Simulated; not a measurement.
**CH₃Al₂Cl: one molecule under many settings**

Aim: run CH₃Al₂Cl under a spread of inputs, and see what each costs and gives.

Computed with an electronic-structure code, Gaussian basis. Level: the settings change from run to run.

**1. The molecule**

An earlier PBE0-D4 in a triple-zeta def2 set relaxation fixed the geometry.

SMILES `[Cl][Al]1[CH2][AlH]1`, 7 atoms, charge 0, spin multiplicity 1.

Atoms are counted from 1 here; the program's logs count them from 0.

Bond lengths: Cl1–Al2 2.103 Å, Al2–C3 1.954 Å, Al2–Al4 2.429 Å, C3–Al4 1.961 Å, C3–H5 1.091 Å, C3–H6 1.124 Å, Al4–H7 1.591 Å. Angles: Cl1–Al2–C3 134.5°, Cl1–Al2–Al4 170.5°, C3–Al2–Al4 51.8°, Al2–C3–Al4 76.7°, Al2–C3–H5 139.7°, Al2–C3–H6 88.4°, Al4–C3–H5 134.3°, Al4–C3–H6 96.4°, H5–C3–H6 108.3°, Al2–Al4–C3 51.5°, Al2–Al4–H7 162.4°, C3–Al4–H7 137.7°.

**2. RPA/pcseg-2**

This run has high accuracy.

The input, in.yaml:

```yaml
crystal:
  periodic: [false, false, false]
  atoms:
    - {symbol: Cl, position_ang: [-2.039859, -2.335167, 1.272236]}
    - {symbol: Al, position_ang: [-0.784198, -1.080626, 0.144041]}
    - {symbol: C, position_ang: [0.320638, 0.478675, 0.553695]}
    - {symbol: Al, position_ang: [0.348760, 0.407556, -1.405773]}
    - {symbol: H, position_ang: [0.384541, 1.282563, 1.287795]}
    - {symbol: H, position_ang: [1.186793, -0.218599, 0.717455]}
    - {symbol: H, position_ang: [0.644626, 1.397699, -2.615150]}
basis:
  gaussian: {orbitals: pcseg-2}
hamiltonian: {xc: {name: HF}}
correlation: {method: rpa}
accuracy: high
```

Launch:

```console
> dft run in.yaml --threads 2 --pin off --events-out ev --progress --plain --max-ram 4352MiB
```

Log:

```text
Functional definition: HF
  name "HF"
  cite "Fock, Z. Phys. 61, 126 (1930) doi:10.1007/BF01340294"
  parent pbe
  exchange = exact_x
  correlation = 0
3044 factors; integrals over basis functions are off by at most 3.0e-8 eV
mean field evaluation 1: about -26743.9706 eV, gradient 3.8e1 eV
mean field evaluation 2: about -26744.1126 eV, gradient 3.8e1 eV
mean field evaluation 4: about -26748.4212 eV, gradient 3.6e0 eV
mean field evaluation 8: about -26748.5233 eV, gradient 3.8e-1 eV
mean field evaluation 16: about -26748.5254 eV, gradient 1.9e-6 eV
mean field -26748.52543323 eV, -982.9901788693 hartree, gradient 2.4e-8 eV, S^2 0.000000; 0 other end points of the search recorded, 0 dependent functions left out
16 core orbitals not correlated: weight in the atoms' cores, before any rotation towards them, 1.000 or more for the frozen orbitals, at most 0.000 for the correlated occupied ones
reference -26748.52543323 eV, -982.9901788693 hartree; 10, 10 occupied and 148, 148 virtual orbitals, 3044 factors
Total energy: -26764.54752865 eV, -983.5789800161 hartree
```

It took 12 s on 2 threads of Arm Neoverse V2, shared host; peak memory 0.93 GiB.

**3. revPBE/def2-TZVPD**

Options: atoms shaken by 0.08 Å, density fitting with def2-universal-jkfit.

The input, in.yaml:

```yaml
crystal:
  periodic: [false, false, false]
  atoms:
    - {symbol: Cl, position_ang: [-2.188526, -2.381542, 1.246250]}
    - {symbol: Al, position_ang: [-0.881196, -1.227652, -0.015854]}
    - {symbol: C, position_ang: [0.276855, 0.378713, 0.439595]}
    - {symbol: Al, position_ang: [0.292536, 0.521282, -1.411300]}
    - {symbol: H, position_ang: [0.418435, 1.152933, 1.288295]}
    - {symbol: H, position_ang: [1.115157, -0.081477, 0.855090]}
    - {symbol: H, position_ang: [0.555026, 1.274318, -2.721503]}
basis:
  gaussian: {orbitals: def2-TZVPD, fitting: {mean_field: def2-universal-jkfit}}
hamiltonian: {xc: {name: revPBE}}
```

Same command.

Log:

```text
Functional definition: revPBE
  name "revPBE"
  cite "Zhang & Yang, Phys. Rev. Lett. 80, 890 (1998) doi:10.1103/PhysRevLett.80.890"
  cite "Perdew, Burke & Ernzerhof, Phys. Rev. Lett. 77, 3865 (1996) doi:10.1103/PhysRevLett.77.3865"
  parameter kappa = 1.245
  parameter beta = 0.06672455060314922
  exchange = pbe_x(kappa = kappa, mu = beta*pi^2/3)
  correlation = pbe_c(beta = beta)
513 factors; integrals over basis functions are off by at most 6.4e-1 eV
mean field evaluation 1: about -26783.1029 eV, gradient 7.7e1 eV
mean field evaluation 2: about -26709.0788 eV, gradient 1.3e2 eV
mean field evaluation 4: about -26797.0623 eV, gradient 1.7e1 eV
mean field evaluation 8: about -26797.8892 eV, gradient 2.4e-1 eV
mean field evaluation 16: about -26797.8923 eV, gradient 1.2e-4 eV
mean field -26797.89225213 eV, -984.8043760020 hartree, gradient 4.0e-5 eV, S^2 0.000000; 0 other end points of the search recorded, 0 dependent functions left out
reference -26797.89233147 eV, -984.8043789176 hartree; 26, 26 occupied and 170, 170 virtual orbitals, 513 factors
Total energy: -26797.89233147 eV, -984.8043789176 hartree
```

Run time: 2.3 s. Hardware: 2 threads of Arm Neoverse V2, shared host.

**4. RPBE/6-31G**

Set apart from the defaults: atoms shaken by 0.03 Å, D4 dispersion, high accuracy.

The input, in.yaml:

```yaml
crystal:
  periodic: [false, false, false]
  atoms:
    - {symbol: Cl, position_ang: [-2.063310, -2.322715, 1.266629]}
    - {symbol: Al, position_ang: [-0.690094, -1.132103, 0.113934]}
    - {symbol: C, position_ang: [0.316144, 0.503849, 0.569485]}
    - {symbol: Al, position_ang: [0.352537, 0.427762, -1.422658]}
    - {symbol: H, position_ang: [0.373712, 1.259167, 1.255355]}
    - {symbol: H, position_ang: [1.160416, -0.222746, 0.731289]}
    - {symbol: H, position_ang: [0.678309, 1.403620, -2.660083]}
basis:
  gaussian: {orbitals: 6-31G}
hamiltonian: {xc: {name: RPBE}, dispersion: d4}
accuracy: high
```

The command is unchanged.

Log:

```text
Functional definition: RPBE
  name "RPBE"
  cite "Hammer, Hansen & Nørskov, Phys. Rev. B 59, 7413 (1999) doi:10.1103/PhysRevB.59.7413"
  cite "Perdew, Burke & Ernzerhof, Phys. Rev. Lett. 77, 3865 (1996) doi:10.1103/PhysRevLett.77.3865"
  parameter kappa = 0.804
  parameter beta = 0.06672455060314922
  exchange = rpbe_x(kappa = kappa, mu = beta*pi^2/3)
  correlation = pbe_c(beta = beta)
1282 factors; integrals over basis functions are off by at most 3.8e-9 eV
mean field evaluation 1: about -26786.5780 eV, gradient 6.3e1 eV
mean field evaluation 2: about -26738.7148 eV, gradient 1.0e2 eV
mean field evaluation 4: about -26796.6045 eV, gradient 1.5e1 eV
mean field evaluation 8: about -26797.4377 eV, gradient 7.5e-2 eV
mean field evaluation 16: about -26797.4293 eV, gradient 6.5e-5 eV
mean field -26797.42928224 eV, -984.7873621723 hartree, gradient 2.3e-8 eV, S^2 0.000000; 0 other end points of the search recorded, 0 dependent functions left out
reference -26797.42928638 eV, -984.7873623245 hartree; 26, 26 occupied and 28, 28 virtual orbitals, 1282 factors
Total energy: -26797.90124752 eV, -984.8047065763 hartree
```

It took 2.1 s on 2 threads of Arm Neoverse V2, shared host.

**5. wPBEh/pcseg-2**

Options: charge -1, multiplicity 2, a grid of angular degree 47, high accuracy, the search for lower states set to full.

The input, in.yaml:

```yaml
crystal:
  periodic: [false, false, false]
  atoms:
    - {symbol: Cl, position_ang: [-2.039859, -2.335167, 1.272236]}
    - {symbol: Al, position_ang: [-0.784198, -1.080626, 0.144041]}
    - {symbol: C, position_ang: [0.320638, 0.478675, 0.553695]}
    - {symbol: Al, position_ang: [0.348760, 0.407556, -1.405773]}
    - {symbol: H, position_ang: [0.384541, 1.282563, 1.287795]}
    - {symbol: H, position_ang: [1.186793, -0.218599, 0.717455]}
    - {symbol: H, position_ang: [0.644626, 1.397699, -2.615150]}
basis:
  gaussian: {orbitals: pcseg-2, final_grid: {core_spheres: 20, valence_spheres: 16, degree: 47}}
total_charge: -1
magnetization: {spin_polarized: true, initial_magnetization: 1}
hamiltonian: {xc: {name: wPBEh}}
accuracy: high
scf: {lower_state_search: full}
```

The command is unchanged.

Log, cut to the lines that bear on the results:

```text
Functional definition: wPBEh
  name "wPBEh"
  cite "Heyd, Scuseria & Ernzerhof, J. Chem. Phys. 118, 8207 (2003) doi:10.1063/1.1564060"
  cite "Krukau, Vydrov, Izmaylov & Scuseria, J. Chem. Phys. 125, 224106 (2006) doi:10.1063/1.2404663"
  cite "Heyd & Scuseria, J. Chem. Phys. 120, 7274 (2004) doi:10.1063/1.1668634"
  cite "Ernzerhof & Perdew, J. Chem. Phys. 109, 3313 (1998) doi:10.1063/1.476928"
  cite "Perdew, Burke & Ernzerhof, Phys. Rev. Lett. 77, 3865 (1996) doi:10.1103/PhysRevLett.77.3865"
  parent pbe
[...]
3044 factors; integrals over basis functions are off by at most 3.0e-8 eV
121 factors; integrals over basis functions are off by at most 1.3e-9 eV
[...]
mean field -26794.76684833 eV, -984.6895195307 hartree, gradient 9.4e-8 eV, S^2 0.760253; 9 other end points of the search recorded, 0 dependent functions left out
reference -26794.76685268 eV, -984.6895196905 hartree; 27, 26 occupied and 147, 148 virtual orbitals, 3044 factors
Total energy: -26794.76685268 eV, -984.6895196905 hartree
```

Run time: 42 s. Hardware: 2 threads of Arm Neoverse V2, shared host; peak memory 1 GiB.

⟨S²⟩ 0.760.

**6. r2SCAN50/6-31G**

This run has D4 dispersion.

Changes to in.yaml since step 5:

```diff
@@ -11,7 +11,4 @@
 basis:
-  gaussian: {orbitals: pcseg-2, final_grid: {core_spheres: 20, valence_spheres: 16, degree: 47}}
-total_charge: -1
-magnetization: {spin_polarized: true, initial_magnetization: 1}
-hamiltonian: {xc: {name: wPBEh}}
-accuracy: high
-scf: {lower_state_search: full}
+  gaussian: {orbitals: 6-31G}
+hamiltonian: {xc: {name: r2SCAN50}, dispersion: d4}
+output: {forces: true}
```

Launched as before.

Log, cut to the lines that bear on the results:

```text
Functional definition: r2SCAN50
  name "r2SCAN50"
  cite "Bursch, Neugebauer, Ehlert & Grimme, J. Chem. Phys. 156, 134105 (2022) doi:10.1063/5.0086040"
  cite "Furness, Kaplan, Ning, Perdew & Sun, J. Phys. Chem. Lett. 11, 8208 (2020) doi:10.1021/acs.jpclett.0c02405"
  cite "Furness, Kaplan, Ning, Perdew & Sun, J. Phys. Chem. Lett. 11, 9248 (2020) doi:10.1021/acs.jpclett.0c03077"
  parent r2scan
[...]
639 factors; integrals over basis functions are off by at most 2.2e-4 eV
[...]
mean field -26795.87287826 eV, -984.7301653810 hartree, gradient 3.7e-5 eV, S^2 0.000000; 0 other end points of the search recorded, 0 dependent functions left out
[...]
reference -26795.87288673 eV, -984.7301656925 hartree; 26, 26 occupied and 28, 28 virtual orbitals, 639 factors
Total energy: -26795.92207016 eV, -984.7319731499 hartree
Atom 0 at    -2.039859    -2.335167     1.272236 Å, force    -0.820083    -0.825338     0.737499 eV/Å
Atom 1 at    -0.784198    -1.080626     0.144041 Å, force     0.427914     0.650598    -0.611151 eV/Å
Atom 2 at     0.320638     0.478675     0.553695 Å, force     0.332748    -0.103869     0.384361 eV/Å
Atom 3 at     0.348760     0.407556    -1.405773 Å, force     0.035420     0.296257    -0.308666 eV/Å
Atom 4 at     0.384541     1.282563     1.287795 Å, force    -0.167283    -0.203658    -0.301276 eV/Å
Atom 5 at     1.186793    -0.218599     0.717455 Å, force     0.178331     0.195361     0.171174 eV/Å
Atom 6 at     0.644626     1.397699    -2.615150 Å, force     0.012953    -0.009350    -0.071940 eV/Å
Dipole moment:     0.386909     0.363519    -0.297757 e Å
```

Run time: 2.5 s. Hardware: 2 threads of Arm Neoverse V2, shared host.

Largest force 1.378 eV/Å, dipole 2.92 D.

**7. B2GP-PLYP/def2-SVP**

This run has relativity set to scalar, the search for lower states set to light.

Changes to in.yaml since step 6:

```diff
@@ -11,4 +11,5 @@
 basis:
-  gaussian: {orbitals: 6-31G}
-hamiltonian: {xc: {name: r2SCAN50}, dispersion: d4}
+  gaussian: {orbitals: def2-SVP}
+hamiltonian: {xc: {name: B2GP-PLYP}, pseudopotentials: {relativity: scalar}}
+scf: {lower_state_search: light}
 output: {forces: true}
```

Same command.

Log, cut to the lines that bear on the results:

```text
Functional definition: B2GP-PLYP
  name "B2GP-PLYP"
  cite "Karton, Tarnopolsky, Lamère, Schatz & Martin, J. Phys. Chem. A 112, 12868 (2008) doi:10.1021/jp801805p"
  cite "Becke, Phys. Rev. A 38, 3098 (1988) doi:10.1103/PhysRevA.38.3098"
  cite "Lee, Yang & Parr, Phys. Rev. B 37, 785 (1988) doi:10.1103/PhysRevB.37.785"
[...]
778 factors; integrals over basis functions are off by at most 1.1e-3 eV
[...]
mean field -26829.32409509 eV, -985.9594749254 hartree, gradient 7.1e-6 eV, S^2 0.000000; 0 other end points of the search recorded, 0 dependent functions left out
16 core orbitals not correlated: weight in the atoms' cores, before any rotation towards them, 1.000 or more for the frozen orbitals, at most 0.000 for the correlated occupied ones
reference -26829.32421419 eV, -985.9594793023 hartree; 10, 10 occupied and 57, 57 virtual orbitals, 778 factors
second order -12.41280671 eV of doubles, -0.00000000 eV of singles
[...]
Total energy: -26833.79282461 eV, -986.1236977062 hartree
Relativity: scalar
Atom 0 at    -2.039859    -2.335167     1.272236 Å, force    -0.017718    -0.016741    -0.007352 eV/Å
Atom 1 at    -0.784198    -1.080626     0.144041 Å, force    -0.032114    -0.060030     0.039941 eV/Å
Atom 2 at     0.320638     0.478675     0.553695 Å, force    -0.000225    -0.062449    -0.075090 eV/Å
Atom 3 at     0.348760     0.407556    -1.405773 Å, force     0.047510     0.098359    -0.213067 eV/Å
Atom 4 at     0.384541     1.282563     1.287795 Å, force    -0.014653     0.203328     0.168594 eV/Å
Atom 5 at     1.186793    -0.218599     0.717455 Å, force     0.047852    -0.084339    -0.008560 eV/Å
Atom 6 at     0.644626     1.397699    -2.615150 Å, force    -0.030653    -0.078128     0.095533 eV/Å
Dipole moment:     0.212557     0.193677    -0.126706 e Å
```

It took 3.5 s on 2 threads of Arm Neoverse V2, shared host.

Largest force 0.265 eV/Å, dipole 1.51 D.

**8. CAM-B3LYP/def2-SVP**

Options: charge -1, multiplicity 2, D3(BJ) with three-body dispersion, the search for lower states set to full.

Changes to in.yaml since step 7:

```diff
@@ -12,4 +12,6 @@
   gaussian: {orbitals: def2-SVP}
-hamiltonian: {xc: {name: B2GP-PLYP}, pseudopotentials: {relativity: scalar}}
-scf: {lower_state_search: light}
+total_charge: -1
+magnetization: {spin_polarized: true, initial_magnetization: 1}
+hamiltonian: {xc: {name: CAM-B3LYP}, dispersion: d3bjatm}
+scf: {lower_state_search: full}
 output: {forces: true}
```

Launched as before.

Log, cut to the lines that bear on the results:

```text
Functional definition: CAM-B3LYP
  name "CAM-B3LYP"
  cite "Yanai, Tew & Handy, Chem. Phys. Lett. 393, 51 (2004) doi:10.1016/j.cplett.2004.06.011"
  cite "Iikura, Tsuneda, Yanai & Hirao, J. Chem. Phys. 115, 3540 (2001) doi:10.1063/1.1383587"
  cite "Becke, Phys. Rev. A 38, 3098 (1988) doi:10.1103/PhysRevA.38.3098"
  cite "Lee, Yang & Parr, Phys. Rev. B 37, 785 (1988) doi:10.1103/PhysRevB.37.785"
  cite "Vosko, Wilk & Nusair, Can. J. Phys. 58, 1200 (1980) doi:10.1139/p80-159"
[...]
  # Exact exchange under (alpha + beta erf(omega r))/r, Becke's under what is left of 1/r.
[...]
778 factors; integrals over basis functions are off by at most 1.1e-3 eV
271 factors; integrals over basis functions are off by at most 1.2e-5 eV
[...]
mean field -26793.75675405 eV, -984.6523992508 hartree, gradient 3.1e-6 eV, S^2 0.763899; 6 other end points of the search recorded, 0 dependent functions left out
[...]
reference -26793.75687935 eV, -984.6524038553 hartree; 27, 26 occupied and 56, 57 virtual orbitals, 778 factors
Total energy: -26793.89935932 eV, -984.6576398976 hartree
Atom 0 at    -2.039859    -2.335167     1.272236 Å, force    -0.560742    -0.599866     0.717141 eV/Å
Atom 1 at    -0.784198    -1.080626     0.144041 Å, force     0.229669     1.046872    -1.560277 eV/Å
Atom 2 at     0.320638     0.478675     0.553695 Å, force     0.779323    -0.924077     0.964840 eV/Å
Atom 3 at     0.348760     0.407556    -1.405773 Å, force    -0.271489    -0.715694    -0.538347 eV/Å
Atom 4 at     0.384541     1.282563     1.287795 Å, force    -0.205586     0.359732     0.275068 eV/Å
Atom 5 at     1.186793    -0.218599     0.717455 Å, force     0.129580     0.661597     0.267823 eV/Å
Atom 6 at     0.644626     1.397699    -2.615150 Å, force    -0.100756     0.171436    -0.126248 eV/Å
Dipole moment:    -0.342596    -0.401565     0.803712 e Å
```

It took 10 s on 2 threads of Arm Neoverse V2, shared host.

Largest force 1.893 eV/Å, ⟨S²⟩ 0.764.

**9. revPBE/def2-TZVPP**

Options: the search for lower states set to full.

Changes to in.yaml since step 8:

```diff
@@ -11,6 +11,4 @@
 basis:
-  gaussian: {orbitals: def2-SVP}
-total_charge: -1
-magnetization: {spin_polarized: true, initial_magnetization: 1}
-hamiltonian: {xc: {name: CAM-B3LYP}, dispersion: d3bjatm}
+  gaussian: {orbitals: def2-TZVPP}
+hamiltonian: {xc: {name: revPBE}}
 scf: {lower_state_search: full}
```

Same command.

Log, cut to the lines that bear on the results:

```text
Functional definition: revPBE
  name "revPBE"
  cite "Zhang & Yang, Phys. Rev. Lett. 80, 890 (1998) doi:10.1103/PhysRevLett.80.890"
  cite "Perdew, Burke & Ernzerhof, Phys. Rev. Lett. 77, 3865 (1996) doi:10.1103/PhysRevLett.77.3865"
[...]
1189 factors; their error is unknown
[...]
mean field -26798.50885862 eV, -984.8270358726 hartree, gradient 1.9e-5 eV, S^2 0.000000; 0 other end points of the search recorded, 0 dependent functions left out
[...]
reference -26798.50891551 eV, -984.8270379634 hartree; 26, 26 occupied and 173, 173 virtual orbitals, 1189 factors
Total energy: -26798.50891551 eV, -984.8270379634 hartree
Atom 0 at    -2.039859    -2.335167     1.272236 Å, force    -0.256899    -0.248209     0.224193 eV/Å
Atom 1 at    -0.784198    -1.080626     0.144041 Å, force    -0.020864    -0.130510    -0.153577 eV/Å
Atom 2 at     0.320638     0.478675     0.553695 Å, force    -0.012728     0.180029     0.117519 eV/Å
Atom 3 at     0.348760     0.407556    -1.405773 Å, force     0.089580    -0.031186    -0.284221 eV/Å
Atom 4 at     0.384541     1.282563     1.287795 Å, force     0.035709     0.199608     0.185528 eV/Å
Atom 5 at     1.186793    -0.218599     0.717455 Å, force     0.147587    -0.112056     0.050970 eV/Å
Atom 6 at     0.644626     1.397699    -2.615150 Å, force     0.017615     0.142324    -0.140412 eV/Å
Dipole moment:     0.231273     0.225819    -0.094927 e Å
```

Wall time 2.8 s (2 threads of Arm Neoverse V2, shared host).

Largest force 0.422 eV/Å, dipole 1.62 D.

**10. PBE0-DH/def2-TZVPD**

Changes to in.yaml since step 9:

```diff
@@ -11,5 +11,4 @@
 basis:
-  gaussian: {orbitals: def2-TZVPP}
-hamiltonian: {xc: {name: revPBE}}
-scf: {lower_state_search: full}
+  gaussian: {orbitals: def2-TZVPD}
+hamiltonian: {xc: {name: PBE0-DH}}
 output: {forces: true}
```

Same command.

Log, cut to the lines that bear on the results:

```text
Functional definition: PBE0-DH
  name "PBE0-DH"
  cite "Brémond & Adamo, J. Chem. Phys. 135, 024106 (2011) doi:10.1063/1.3604569"
  cite "Perdew, Burke & Ernzerhof, Phys. Rev. Lett. 77, 3865 (1996) doi:10.1103/PhysRevLett.77.3865"
[...]
1267 factors; integrals over basis functions are off by at most 1.0e-3 eV
[...]
mean field -26788.39152722 eV, -984.4552308015 hartree, gradient 4.4e-6 eV, S^2 0.000000; 0 other end points of the search recorded, 0 dependent functions left out
16 core orbitals not correlated: weight in the atoms' cores, before any rotation towards them, 1.000 or more for the frozen orbitals, at most 0.000 for the correlated occupied ones
reference -26788.39155889 eV, -984.4552319653 hartree; 10, 10 occupied and 170, 170 virtual orbitals, 1267 factors
second order -16.91924750 eV of doubles, -0.00000000 eV of singles
[...]
Total energy: -26790.50646483 eV, -984.5329533250 hartree
Atom 0 at    -2.039859    -2.335167     1.272236 Å, force     0.060934     0.053040    -0.059378 eV/Å
Atom 1 at    -0.784198    -1.080626     0.144041 Å, force     0.000068     0.027563     0.056350 eV/Å
Atom 2 at     0.320638     0.478675     0.553695 Å, force     0.027294    -0.018216     0.015380 eV/Å
Atom 3 at     0.348760     0.407556    -1.405773 Å, force    -0.010008     0.046568     0.028716 eV/Å
Atom 4 at     0.384541     1.282563     1.287795 Å, force    -0.012529    -0.080930    -0.074118 eV/Å
Atom 5 at     1.186793    -0.218599     0.717455 Å, force    -0.057760     0.037987    -0.026976 eV/Å
Atom 6 at     0.644626     1.397699    -2.615150 Å, force    -0.007999    -0.066013     0.060027 eV/Å
Dipole moment:     0.261853     0.241558    -0.153558 e Å
```

Run time: 14 s. Hardware: 2 threads of Arm Neoverse V2, shared host; peak memory 0.63 GiB.

Largest force 0.110 eV/Å, dipole 1.86 D.

**11. The runs in one table**

| level | charge | multiplicity | geometry | functions | energy (eV) | time |
| --- | --- | --- | --- | --- | --- | --- |
| RPA/pcseg-2 | 0 | 1 | relaxed | 174 | -26764.548 | 12 s |
| revPBE/def2-TZVPD | 0 | 1 | shaken | 196 | -26797.892 | 2.3 s |
| RPBE/6-31G | 0 | 1 | shaken | 54 | -26797.901 | 2.1 s |
| wPBEh/pcseg-2 | -1 | 2 | relaxed | 174 | -26794.767 | 42 s |
| r2SCAN50/6-31G | 0 | 1 | relaxed | 54 | -26795.922 | 2.5 s |
| B2GP-PLYP/def2-SVP | 0 | 1 | relaxed | 83 | -26833.793 | 3.5 s |
| CAM-B3LYP/def2-SVP | -1 | 2 | relaxed | 83 | -26793.899 | 10 s |
| revPBE/def2-TZVPP | 0 | 1 | relaxed | 199 | -26798.509 | 2.8 s |
| PBE0-DH/def2-TZVPD | 0 | 1 | relaxed | 196 | -26790.506 | 14 s |

**12. Results**

```
                                         quantity                value
                                             runs                    9
                                         quickest    RPBE/6-31G, 2.1 s
                                          slowest  wPBEh/pcseg-2, 42 s
spread of total energies, same state and geometry              69.2 eV
                  dipole, same state and geometry       1.51 to 2.92 D
```

In words: Run time spans a factor of 20, from RPBE/6-31G to wPBEh/pcseg-2. The jobs differ in tasks and options as well as level. The totals spread over 69 eV; they can't be compared across methods or bases. Some of these runs are scalar-relativistic and others not, which shifts the totals of all-electron atoms past neon by eV; core potentials, where a basis has them, take the core out of the total altogether. At the PBE0-D4/def2-TZVP geometry and in the same state, runs without warnings or point charges leave forces up to 1.38 eV/Å (r2SCAN50/6-31G). At that geometry and state the dipole changes by 94 % between the lowest and highest value.
